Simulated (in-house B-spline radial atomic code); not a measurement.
# Cm⁶⁵⁺: ionisation energy by several methods

How far do functionals differ on the ionisation energy of Cm⁶⁵⁺? Each run solves Cm⁶⁵⁺ and then the next ion ([Ar] 3d10 4s2).

Method: non-relativistic, several functionals, spin-polarised, exact exchange averaged over the configuration; spherical all-electron atom at the radial basis limit. Code: in-house B-spline radial atomic code version 1.

## 1. Starting point

| Property | Result |
| --- | --- |
| element | curium (Z = 96) |
| charge | +65 |
| electrons | 31 |
| configuration | [Ar] 3d10 4s2 4p1 |
| nucleus | point |

Outer shells as boxes (Hund's rule):

[Ar] 3d10 4s2 4p1
```
[Ar] core
3d [↑↓][↑↓][↑↓][↑↓][↑↓]
4s [↑↓]
4p [↑ ][  ][  ]
```

Where spins are not typed, each open shell is filled with up spins first.

## 2. LC-ωPBE, a range-separated hybrid

The run's settings:

```ini
Z = 96
electrons = 31.0
configuration = [Ar] 3d10 4s2 4p1
hamiltonian = nr
method = lc_wpbe
spin_polarised = True
exact_exchange = averaged over the configuration
```

Launch:

```console
$ python run_scf.py task.json out
```

One command runs all members of the session, one after another, from task.json.

Results of the run (chosen fields of its result record, rounded):

```text
{
  "status": "converged",
  "scf [iteration, energy, orbital gradient]": [
    [1, -24562.0195274, 12.5],
    [2, -24705.7456786, 1.72],
    [3, -24708.1891675, 0.738],
    [4, -24708.6463344, 0.316],
    [5, -24708.7478915, 0.045],
    [6, -24708.7500196, 8.35e-05],
    [7, -24708.7500196, 7.55e-07]
  ],
  "energy [hartree]": {"total": -24708.7500196, "kinetic": 24706.9846466, "nuclear": -52969.0129423, "coulomb": 3857.32613982, "exact_exchange": -6.76265679361, "xc": -297.285206874},
  "orbitals [hartree, bohr; first row names the columns]": [
    ["name", "occ", "eps", "<r>", "<r^2>", "<1/r>", "r_max", "density_at_nucleus", "spin_orbit_zeta"],
    ["1s up", 1.0, -4183.227, 0.015745, 0.00033112, 95.449, 0.010457, 278500.0, "-"],
    ["1s down", 1.0, -4183.1743, 0.015745, 0.00033112, 95.449, 0.010457, 278510.0, "-"],
    ["2s up", 1.0, -852.95553, 0.065639, 0.0050429, 22.731, 0.056439, 31545.0, "-"],
    ["2s down", 1.0, -852.9292, 0.065637, 0.0050427, 22.731, 0.056439, 31545.0, "-"],
    ["2p up", 3.0, -831.71075, 0.055314, 0.0036965, 22.767, 0.043653, "-", 80.692],
    ["2p down", 3.0, -831.6649, 0.055314, 0.0036965, 22.766, 0.043655, "-", 80.687],
    ["3s up", 1.0, -318.95743, 0.15937, 0.028853, 9.2126, 0.15034, 7739.8, "-"],
    ["3s down", 1.0, -318.89503, 0.15934, 0.028841, 9.2137, 0.15034, 7740.8, "-"],
    ["3p up", 3.0, -308.994, 0.15065, 0.026143, 9.1705, 0.14057, "-", 19.375],
    ["3p down", 3.0, -308.92648, 0.15063, 0.026135, 9.1714, 0.14058, "-", 19.377],
    ["3d up", 5.0, -290.90962, 0.12999, 0.019533, 9.094, 0.10907, "-", 3.2768],
    ["3d down", 5.0, -290.85291, 0.12997, 0.019527, 9.0948, 0.10907, "-", 3.2775],
    ["4s up", 1.0, -164.28035, 0.30255, 0.10274, 4.8163, 0.30338, 2813.4, "-"],
    ["4s down", 1.0, -164.02201, 0.30255, 0.10275, 4.8167, 0.30326, 2813.8, "-"],
    ["4p up", 1.0, -159.74929, 0.29672, 0.099524, 4.7739, 0.29709, "-", 6.9893]
  ],
  "sum_r [bohr^k]": {"-1": 551.7606, "1": 3.918784, "2": 0.7477717},
  "density_at_nucleus [bohr^-3]": 641206.5,
  "spin_density_at_nucleus [bohr^-3]": -5.3767,
  "mass_velocity [hartree]": -7300.61,
  "darwin [hartree]": 5148.962,
  "radius_at_0.001 [bohr]": 0.7386,
  "radius_enclosing_fraction [bohr]": {"0.5": 0.1116, "0.9": 0.2443, "0.99": 0.4222},
  "slater [hartree]": {
    "F0(4s up,4s up)": 2.9576,
    "F0(4s up,4s down)": 2.9576,
    "F0(4s up,4p up)": 2.9857,
    "G1(4s up,4p up)": 1.9869,
    "F0(4s down,4s down)": 2.9576,
    "F0(4s down,4p up)": 2.9858,
    "F0(4p up,4p up)": 3.0178,
    "F2(4p up,4p up)": 1.5657
  },
  "ionisation_energy [hartree]": 160.893559
}
```

Wall time 0.28 s (1 thread, shared host).

The run also solves the next ion with the same method; the record keeps the difference, ionisation_energy. radius_at_0.001 is where the density falls to 0.001 electrons per bohr³.

Radial density 4πr²n(r) and radial functions P(r) = rR(r):

```
r (bohr)      4πr²n  4s down    4p up
 0.00107      7.512   0.1813   0.0060
 0.00154      14.22   0.2490   0.0121
 0.00221      25.75   0.3338   0.0241
 0.00317      44.08   0.4332   0.0473
 0.00456      69.95   0.5357   0.0914
 0.00656      99.16   0.6107   0.1714
 0.00943      120.6   0.6025   0.3068
  0.0136      122.9   0.4298   0.5158
  0.0195      114.2   0.0334   0.7754
  0.0280      128.2  -0.5406   0.9856
  0.0403      166.8  -0.9806   0.9014
  0.0580      164.8  -0.7179   0.2342
  0.0834      137.6   0.4538  -0.8829
   0.120      153.5   1.4196  -1.3898
   0.172      99.70   0.4159  -0.1182
   0.248      29.57  -1.7834   1.8841
   0.356      12.26  -1.9800   1.9202
   0.512      1.151  -0.6257   0.6056
   0.736   0.007311  -0.0494   0.0496
    1.06  1.139e-06  -0.0006   0.0006
```

On the record's full grid the radial density has clear maxima near r = 0.011, 0.048, 0.12 bohr.

X-ray form factor of the spherical density:

```
sinθ/λ (1/Å)  f (electrons)
           0         31.000
         0.1         30.945
         0.2         30.781
         0.3         30.512
         0.4         30.142
         0.6         29.132
         0.8         27.825
           1         26.307
         1.4         22.974
         1.8         19.676
         2.5         14.715
           4          7.865
           6          4.617
```

## 3. CAM-B3LYP, a range-separated hybrid

Settings: those of step 2 with these lines changed.

```diff
@@ -4,3 +4,3 @@
 hamiltonian = nr
-method = lc_wpbe
+method = camb3lyp
 spin_polarised = True
```

From the record:

```text
{
  "status": "converged",
  "iterations": 7,
  "energy [hartree]": {"total": -24710.6169943, "kinetic": 24708.8542447, "nuclear": -52971.1032992, "coulomb": 3857.41523845, "exact_exchange": -60.0825215275, "xc": -245.700656757},
  "orbitals [hartree, bohr; first row names the columns]": [
    ["name", "occ", "eps", "<r>"],
    ["1s up", 1.0, -4188.3491, 0.015745],
    ["1s down", 1.0, -4188.2835, 0.015745],
    ["2s up", 1.0, -855.01533, 0.065631],
    ["2s down", 1.0, -854.98011, 0.06563],
    ["2p up", 3.0, -833.60022, 0.055314],
    ["2p down", 3.0, -833.54164, 0.055315],
    ["3s up", 1.0, -319.81392, 0.15929],
    ["3s down", 1.0, -319.7467, 0.15926],
    ["3p up", 3.0, -309.7364, 0.15061],
    ["3p down", 3.0, -309.6552, 0.15059],
    ["3d up", 5.0, -291.49215, 0.12998],
    ["3d down", 5.0, -291.43428, 0.12996],
    ["4s up", 1.0, -164.42443, 0.30267],
    ["4s down", 1.0, -164.03817, 0.3027],
    ["4p up", 1.0, -159.89106, 0.29684]
  ],
  "sum_r [bohr^k]": {"-1": 551.7823, "1": 3.918686, "2": 0.7478073},
  "ionisation_energy [hartree]": 160.894179
}
```

It took 0.29 s on 1 thread, shared host.

## 4. TPSSh, a global hybrid

Settings: those of step 3 with these lines changed.

```diff
@@ -4,3 +4,3 @@
 hamiltonian = nr
-method = camb3lyp
+method = tpssh
 spin_polarised = True
```

From the record:

```text
{
  "status": "converged",
  "iterations": 7,
  "energy [hartree]": {"total": -24709.3600102, "kinetic": 24707.6107803, "nuclear": -52969.4550434, "coulomb": 3857.21429951, "exact_exchange": -30.2697375536, "xc": -274.460309084},
  "orbitals [hartree, bohr; first row names the columns]": [
    ["name", "occ", "eps", "<r>"],
    ["1s up", 1.0, -4187.4566, 0.015743],
    ["1s down", 1.0, -4187.3963, 0.015742],
    ["2s up", 1.0, -854.11835, 0.065625],
    ["2s down", 1.0, -854.09372, 0.065623],
    ["2p up", 3.0, -832.62181, 0.055315],
    ["2p down", 3.0, -832.57262, 0.055316],
    ["3s up", 1.0, -319.45102, 0.15927],
    ["3s down", 1.0, -319.3966, 0.15923],
    ["3p up", 3.0, -309.34013, 0.15062],
    ["3p down", 3.0, -309.271, 0.1506],
    ["3d up", 5.0, -291.0716, 0.13001],
    ["3d down", 5.0, -291.01429, 0.13],
    ["4s up", 1.0, -164.22316, 0.30265],
    ["4s down", 1.0, -163.81417, 0.30274],
    ["4p up", 1.0, -159.64277, 0.2969]
  ],
  "sum_r [bohr^k]": {"-1": 551.7652, "1": 3.919096, "2": 0.7479289},
  "ionisation_energy [hartree]": 160.824855
}
```

Wall time 0.3 s (1 thread, shared host).

Meta-GGA runs start from a PBE run whose iterations are not counted.

## 5. Results

| method | rung | total energy (hartree) | ΔSCF (eV) | −ε highest (eV) | ΔSCF less tabulated (eV) |
| --- | --- | --- | --- | --- | --- |
| TPSSh | global hybrid | -24709.3600 | 4376.27 | 4344.10 (4p up) | -503.73 |
| LC-ωPBE | range-separated hybrid | -24708.7500 | 4378.14 | 4347.00 (4p up) | -501.86 |
| CAM-B3LYP | range-separated hybrid | -24710.6170 | 4378.15 | 4350.86 (4p up) | -501.85 |

What this shows: Tables give 4880 ± 30 eV (tabulated theoretical; NIST Atomic Spectra Database) for the ionisation energy. CAM-B3LYP misses by -501.85 eV, the least, and TPSSh by -503.73 eV (10 %), the most. All methods miss on the same side by much the same amount, which points to something that they share. These runs lack relativity altogether, which can outweigh the gaps between the methods, so the nearest may be so by luck. These runs leave out relativity, which matters at this nuclear charge. Open shells are averaged (over orientations, and over spins where the run is restricted), while tables refer to the lowest levels.

Cost against accuracy (CPU time on one thread of a shared host; * marks runs that also wrote radial tables):

| method | CPU time | miss (eV) |
| --- | --- | --- |
| LC-ωPBE* | 0.28 s | -501.86 |
| CAM-B3LYP | 0.29 s | -501.85 |
| TPSSh | 0.3 s | -503.73 |
